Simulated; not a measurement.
# AlGaH (quartet): trial inputs and their diagnosis at distance Al1–H3 = 2.227 Å

4 inputs are run for AlGaH (quartet) as typed; the log has to tell whether the result can be used and what must change.

Program: an electronic-structure code, Gaussian basis. Level of theory: the settings change from run to run. These are calculated values, not measurements.

32 further runs of the same task are left out: 25 that didn't finish, 7 set aside as unsound or not needed.

### Step 1. What is computed

The geometry derives from a PBE0/def2-TZVP stationary point (not a proven minimum). One bond is set to the value named and the two fragments are kept rigid. No spin-orbit coupling is included. The filled d shell of Ga may be among the frozen orbitals whatever the setting's name suggests; the logs give the count.

3 atoms, charge 0, spin multiplicity 4.

Atoms are counted from 1 here; the program's logs count them from 0.

Bond lengths: Al1–Ga2 2.344 Å.

### Step 2. Input 1

File in.yaml:

```yaml
crystal:
  periodic: [false, false, false]
  atoms:
    - {symbol: Al, position_ang: [0.000000, 0.000000, 0.038867]}
    - {symbol: Ga, position_ang: [0.000000, 0.000000, -2.304733]}
    - {symbol: H, position_ang: [0.000000, 0.000000, 2.265867]}
basis:
  gaussian: {orbitals: def2-SVP}
magnetization: {spin_polarized: false, initial_magnetization: 3}
correlation: {method: fic_mrcisd_q, electrons: valence, active_space: {window: {electrons: 5, orbitals: 5}, states: [{multiplicity: 4, weights: [-1, 1]}]}}
```

The run is started by

```bash
$ dft run in.yaml --threads 1 --pin off --events-out ev --progress --plain --max-ram 2393MiB
```

Output:

```text
Error: set 0 asks for 2 states and needs as many positive weights; it has [-1.0, 1.0]
```

It took 0.11 s on 1 thread of Intel Xeon at 2.50GHz, shared host.

**Diagnosis.** The run was refused. The list of states asked for (weights, spin or count) can't be met. Fix: mend what the message names.

### Step 3. Input 2

File in.yaml:

```yaml
crystal:
  periodic: [false, false, false]
  atoms:
    - {symbol: Al, position_ang: [0.000000, 0.000000, 0.038867]}
    - {symbol: Ga, position_ang: [0.000000, 0.000000, -2.304733]}
    - {symbol: H, position_ang: [0.000000, 0.000000, 2.265867]}
basis:
  gaussian: {orbitals: 6-31G}
magnetization: {spin_polarized: false, initial_magnetization: 3}
hamiltonian: {xc: r2scan}
correlation: {active_space: {window: {electrons: 5, orbitals: 5}}}
scf: {lower_state_search: off}
```

Launched as before.

Output:

```text
Error: invalid value for `correlation.active_space`: it starts from restricted Hartree–Fock orbitals; set hamiltonian.xc: hf without magnetization.spin_polarized
```

Wall time 0.16 s (1 thread of Intel Xeon at 2.50GHz, shared host).

**Diagnosis.** The run was refused. An active space is asked on a functional's orbitals. To mend it, start from Hartree-Fock.

### Step 4. Input 3

File in.yaml:

```yaml
crystal:
  periodic: [false, false, false]
  atoms:
    - {symbol: Al, position_ang: [0.000000, 0.000000, 0.038867]}
    - {symbol: Ga, position_ang: [0.000000, 0.000000, -2.304733]}
    - {symbol: H, position_ang: [0.000000, 0.000000, 2.265867]}
basis:
  gaussian: {orbitals: def2-SVP, point_charges: [{charge: 0.50, position_ang: [4.980, 0.787, -0.057]}]}
magnetization: {spin_polarized: false, initial_magnetization: 3}
correlation: {method: fic_mrcisd_q, electrons: valence, active_space: {window: {electrons: 40, orbitals: 30}}}
```

Same command.

Output:

```text
Functional definition: HF
  name "HF"
  cite "Fock, Z. Phys. 61, 126 (1930) doi:10.1007/BF01340294"
  parent pbe
  exchange = exact_x
  correlation = 0
528 factors; integrals over basis functions are off by at most 1.3e-3 eV
mean field evaluation 1: about -58919.9998 eV, gradient 5.2e0 eV
mean field evaluation 2: about -58920.0039 eV, gradient 5.2e0 eV
mean field evaluation 4: about -58920.4042 eV, gradient 1.7e0 eV
mean field evaluation 8: about -58920.6291 eV, gradient 5.4e-1 eV
mean field evaluation 16: about -58920.6553 eV, gradient 1.5e-5 eV
mean field evaluation 32: about -58920.6551 eV, gradient 1.2e-1 eV
mean field -58920.65533093 eV, -2165.2941455569 hartree, gradient 2.2e-6 eV, S^2 3.750000; 5 other end points of the search recorded, 0 dependent functions left out
reference -58920.65533093 eV, -2165.2941455569 hartree; 24, 21 occupied and 31, 34 virtual orbitals, 528 factors
Error: 40 electrons in 30 orbitals form no window around the highest filled level of the reference
```

Run time: 7.5 s. Hardware: 1 thread of Intel Xeon at 2.50GHz, shared host.

Diagnosis: The run stopped with an error. The active window can't be built from these electrons and orbitals. To mend it, choose counts that fit the spin, the electrons and the basis.

### Step 5. Input 4

File in.yaml:

```yaml
crystal:
  periodic: [false, false, false]
  atoms:
    - {symbol: Al, position_ang: [0.000000, 0.000000, 0.073447]}
    - {symbol: Ga, position_ang: [0.000000, 0.000000, -4.355254]}
    - {symbol: H, position_ang: [0.000000, 0.000000, 4.281809]}
basis:
  gaussian: {orbitals: STO-3G}
magnetization: {spin_polarized: false, initial_magnetization: 3}
correlation: {active_space: {window: {electrons: 5, orbitals: 4}, fixed_orbitals: true, states: [{multiplicity: 4, weights: [0.5, 0.5, 1]}], root: 0}}
```

Same command.

Output (excerpt; [...] marks lines left out):

```text
Functional definition: HF
  name "HF"
  cite "Fock, Z. Phys. 61, 126 (1930) doi:10.1007/BF01340294"
  parent pbe
[...]
336 factors; integrals over basis functions are off by at most 3.6e-8 eV
[...]
mean field -58239.89073639 eV, -2140.2765081466 hartree, gradient 6.2e-7 eV, S^2 3.750000; 22 other end points of the search recorded, 0 dependent functions left out
reference -58239.89073639 eV, -2140.2765081466 hartree; 24, 21 occupied and 4, 7 virtual orbitals, 336 factors
state -58239.89073639 eV, -2140.2765081466 hartree
state -58239.37449298 eV, -2140.2575365511 hartree
state -58235.09663676 eV, -2140.1003282347 hartree
Total energy: -58239.89073639 eV, -2140.2765081466 hartree
```

Run time: 30 s. Hardware: 1 thread of Intel Xeon at 2.50GHz, shared host.

Diagnosis: The run converged, which proves nothing about the input. The coordinates are scaled by the bohr-ångström factor. The shortest distance is 4.21 Å, against 2.23 Å in the geometry of step 1. Its energy belongs to another geometry. Cure: restore the coordinates in ångström.

### Step 6. Summary

| input | level | ended | cause | time |
| --- | --- | --- | --- | --- |
| 1 | MRCISD+Q(5,5)/def2-SVP | refused | the list of states asked for (weights, spin or count) can't be met | 0.11 s |
| 2 | CASSCF(5,5)/6-31G | refused | an active space is asked on a functional's orbitals | 0.16 s |
| 3 | MRCISD+Q(40,30)/def2-SVP | stopped by an error | the active window can't be built from these electrons and orbitals | 7.5 s |
| 4 | CASCI(5,4)/STO-3G | converged | the coordinates are scaled by the bohr-ångström factor | 30 s |

2 refused, 1 stopped by an error, 1 converged. The input that converges on a wrong geometry or spin is the dangerous one: no error points at it, so geometry and ⟨S²⟩ have to be checked.
